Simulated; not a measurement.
# Molecular dynamics of Cs11Si4O14, charge -1

Input file:

```yaml
accuracy: low
crystal:
  lattice:
    - [7.185039, 0.0, 0.0]
    - [0.0, 9.61621, 0.0]
    - [-7.117988, 0.0, 9.718378]
  atoms:
    - { symbol: Cs, position: [0.31678198, 0.48513691, 0.08915619] }
    - { symbol: Cs, position: [0.71768711, 0.98293303, 0.44315541] }
    - { symbol: Cs, position: [0.29655668, 0.00716305, 0.54316278] }
    - { symbol: Cs, position: [0.12432813, 0.76194021, 0.23217427] }
    - { symbol: Cs, position: [0.86189395, 0.27140387, 0.2768812] }
    - { symbol: Cs, position: [0.90282744, 0.23057445, 0.77916717] }
    - { symbol: Cs, position: [0.13352334, 0.72904774, 0.7097551] }
    - { symbol: Cs, position: [0.53977025, 0.34324437, 0.41047912] }
    - { symbol: Cs, position: [0.4921513, 0.85243697, 0.09065856] }
    - { symbol: Cs, position: [0.55256908, 0.64366713, 0.63208063] }
    - { symbol: Cs, position: [0.54011638, 0.16380338, 0.91040486] }
    - { symbol: Si, position: [0.15734739, 0.11589794, 0.14042136] }
    - { symbol: Si, position: [0.84617014, 0.62294152, 0.38192882] }
    - { symbol: Si, position: [0.86475646, 0.86131533, 0.89064952] }
    - { symbol: Si, position: [0.16467914, 0.36642864, 0.61478592] }
    - { symbol: O, position: [-0.00969334, -0.00288766, 0.00781156] }
    - { symbol: O, position: [0.06344834, 0.5062229, 0.49844361] }
    - { symbol: O, position: [0.18500599, 0.0668612, 0.276193] }
    - { symbol: O, position: [0.79621995, 0.58033837, 0.23745262] }
    - { symbol: O, position: [0.80496117, 0.92260506, 0.73914383] }
    - { symbol: O, position: [0.22617525, 0.43546562, 0.7557567] }
    - { symbol: O, position: [0.41090461, 0.10672155, 0.15919645] }
    - { symbol: O, position: [0.64143774, 0.61360882, 0.40274326] }
    - { symbol: O, position: [0.62624249, 0.80973604, 0.86312067] }
    - { symbol: O, position: [0.39704871, 0.32970437, 0.62528363] }
    - { symbol: O, position: [-0.03022384, 0.78576942, 0.4211] }
    - { symbol: O, position: [0.99532088, 0.25016525, 0.07927762] }
    - { symbol: O, position: [0.99559547, 0.23253671, 0.56379782] }
    - { symbol: O, position: [0.05717377, 0.72884495, 0.9555936] }
total_charge: -1
basis:
  ecutwfc: 420.0
kpoints:
  mp_grid: { grid: [2, 1, 1] }
hamiltonian:
  xc: pbe
scf:
  occupations: { method: fermi_dirac, width: 0.05 }
  lower_state_search: "off"
md:
  timestep: 1
  n_steps: 370
  ensemble: nve
  temperature: 650.0
  initial_velocities: maxwell_boltzmann
  seed: 503319
```

Launched with:

```bash
$ dft run input.yaml --threads 2 --pin off --max-ram 5120MiB --backend cpu --events-out ev --progress --plain --runs-dir out
```

It goes on from the last frame of an earlier run, with new velocities.

Output, in part (step lines):

```
md step     0: t =     0.00 fs  T =   650.0 K  F+E_penalty+E_count = -72883.57553992 eV  E_kin = 2.352532 eV  conserved = -72881.22300794 eV  (11 SCF iters)
md step     1: t =     1.00 fs  T =   643.9 K  F+E_penalty+E_count = -72883.55333546 eV  E_kin = 2.330449 eV  conserved = -72881.22288613 eV  (8 SCF iters)
md step     2: t =     2.00 fs  T =   637.4 K  F+E_penalty+E_count = -72883.52972431 eV  E_kin = 2.306962 eV  conserved = -72881.22276262 eV  (8 SCF iters)
md step     3: t =     3.00 fs  T =   631.1 K  F+E_penalty+E_count = -72883.50670909 eV  E_kin = 2.284051 eV  conserved = -72881.22265840 eV  (8 SCF iters)
md step     4: t =     4.00 fs  T =   625.4 K  F+E_penalty+E_count = -72883.48597599 eV  E_kin = 2.263385 eV  conserved = -72881.22259139 eV  (8 SCF iters)
md step     5: t =     5.00 fs  T =   620.6 K  F+E_penalty+E_count = -72883.46862227 eV  E_kin = 2.246051 eV  conserved = -72881.22257151 eV  (4 SCF iters)
md step     6: t =     6.00 fs  T =   616.8 K  F+E_penalty+E_count = -72883.45500337 eV  E_kin = 2.232405 eV  conserved = -72881.22259850 eV  (3 SCF iters)
md step     7: t =     7.00 fs  T =   614.0 K  F+E_penalty+E_count = -72883.44473924 eV  E_kin = 2.222077 eV  conserved = -72881.22266230 eV  (3 SCF iters)
[... lines left out ...]
md step   370: t =   370.00 fs  T =   490.2 K  F+E_penalty+E_count = -72882.99764071 eV  E_kin = 1.774345 eV  conserved = -72881.22329537 eV  (8 SCF iters)
```

The steps, from the saved trajectory:

| time (fs) | T (K) | potential energy less start (eV) | conserved less start (meV/atom) |
| --- | --- | --- | --- |
| 0.0 | 650 | 0.000 | 0.00 |
| 12.0 | 603 | 0.171 | 0.00 |
| 24.0 | 610 | 0.147 | 0.03 |
| 36.0 | 763 | -0.409 | -0.02 |
| 48.0 | 669 | -0.067 | 0.00 |
| 60.0 | 563 | 0.314 | 0.04 |
| 72.0 | 688 | -0.137 | -0.01 |
| 84.0 | 642 | 0.031 | 0.01 |
| 96.0 | 585 | 0.235 | 0.01 |
| 108.0 | 645 | 0.017 | -0.02 |
| 120.0 | 568 | 0.297 | 0.02 |
| 132.0 | 560 | 0.327 | 0.00 |
| 144.0 | 593 | 0.207 | -0.01 |
| 156.0 | 520 | 0.471 | 0.01 |
| 168.0 | 545 | 0.379 | 0.01 |
| 180.0 | 642 | 0.031 | 0.01 |
| 192.0 | 635 | 0.054 | 0.00 |
| 204.0 | 590 | 0.219 | 0.02 |
| 216.0 | 652 | -0.006 | 0.01 |
| 228.0 | 676 | -0.094 | -0.01 |
| 240.0 | 569 | 0.294 | 0.03 |
| 252.0 | 628 | 0.078 | -0.02 |
| 264.0 | 570 | 0.288 | -0.01 |
| 276.0 | 526 | 0.451 | 0.03 |
| 288.0 | 685 | -0.127 | -0.03 |
| 300.0 | 514 | 0.494 | 0.03 |
| 312.0 | 483 | 0.604 | 0.03 |
| 324.0 | 645 | 0.015 | -0.04 |
| 336.0 | 512 | 0.501 | 0.02 |
| 348.0 | 477 | 0.625 | 0.01 |
| 360.0 | 551 | 0.356 | -0.04 |

The run went to its last step. The conserved energy stayed within 0.041 meV per atom of its start (net change -0.0099 meV per atom), so the integration is sound. A run of 0.37 ps of so small a system gives no equilibrium averages. Limits of this set-up: coarse k mesh, low accuracy level, charged cell in a uniform background, uncorrected.

Mean squared displacements from the first frame to the last, about the centre of mass: Cs 0.30 Å², Si 0.10 Å², O 0.23 Å².

Last frame:

```xyz
29
Lattice="7.1850 0.0000 0.0000 0.0000 9.6162 0.0000 -7.1180 0.0000 9.7184" Properties=species:S:1:pos:R:3
Cs 1.933 4.547 0.401
Cs 1.803 9.305 4.276
Cs -1.761 0.066 5.071
Cs -0.614 7.083 2.087
Cs 4.373 2.677 2.645
Cs 0.780 2.062 7.118
Cs -4.385 7.025 6.837
Cs 0.788 3.848 4.067
Cs 3.143 8.435 1.113
Cs -1.243 5.821 7.210
Cs -2.343 1.505 8.818
Si 0.463 1.259 1.374
Si 3.815 6.041 3.820
Si -0.156 8.442 8.755
Si -3.094 3.575 5.934
O -0.101 -0.028 0.393
O -3.156 4.750 4.742
O -0.074 0.797 2.926
O 4.219 5.476 2.245
O 0.270 9.115 7.312
O -3.980 3.924 7.222
O 2.085 1.409 1.070
O 2.160 6.297 3.966
O -1.803 8.197 8.725
O -1.483 3.345 6.126
O -2.407 7.152 4.432
O 6.973 2.641 0.728
O 3.370 2.161 5.368
O -6.323 7.250 9.153
```

Run time: 27 min on 2 threads of Arm Neoverse V1 (shared host), peak memory 1.4 GiB.
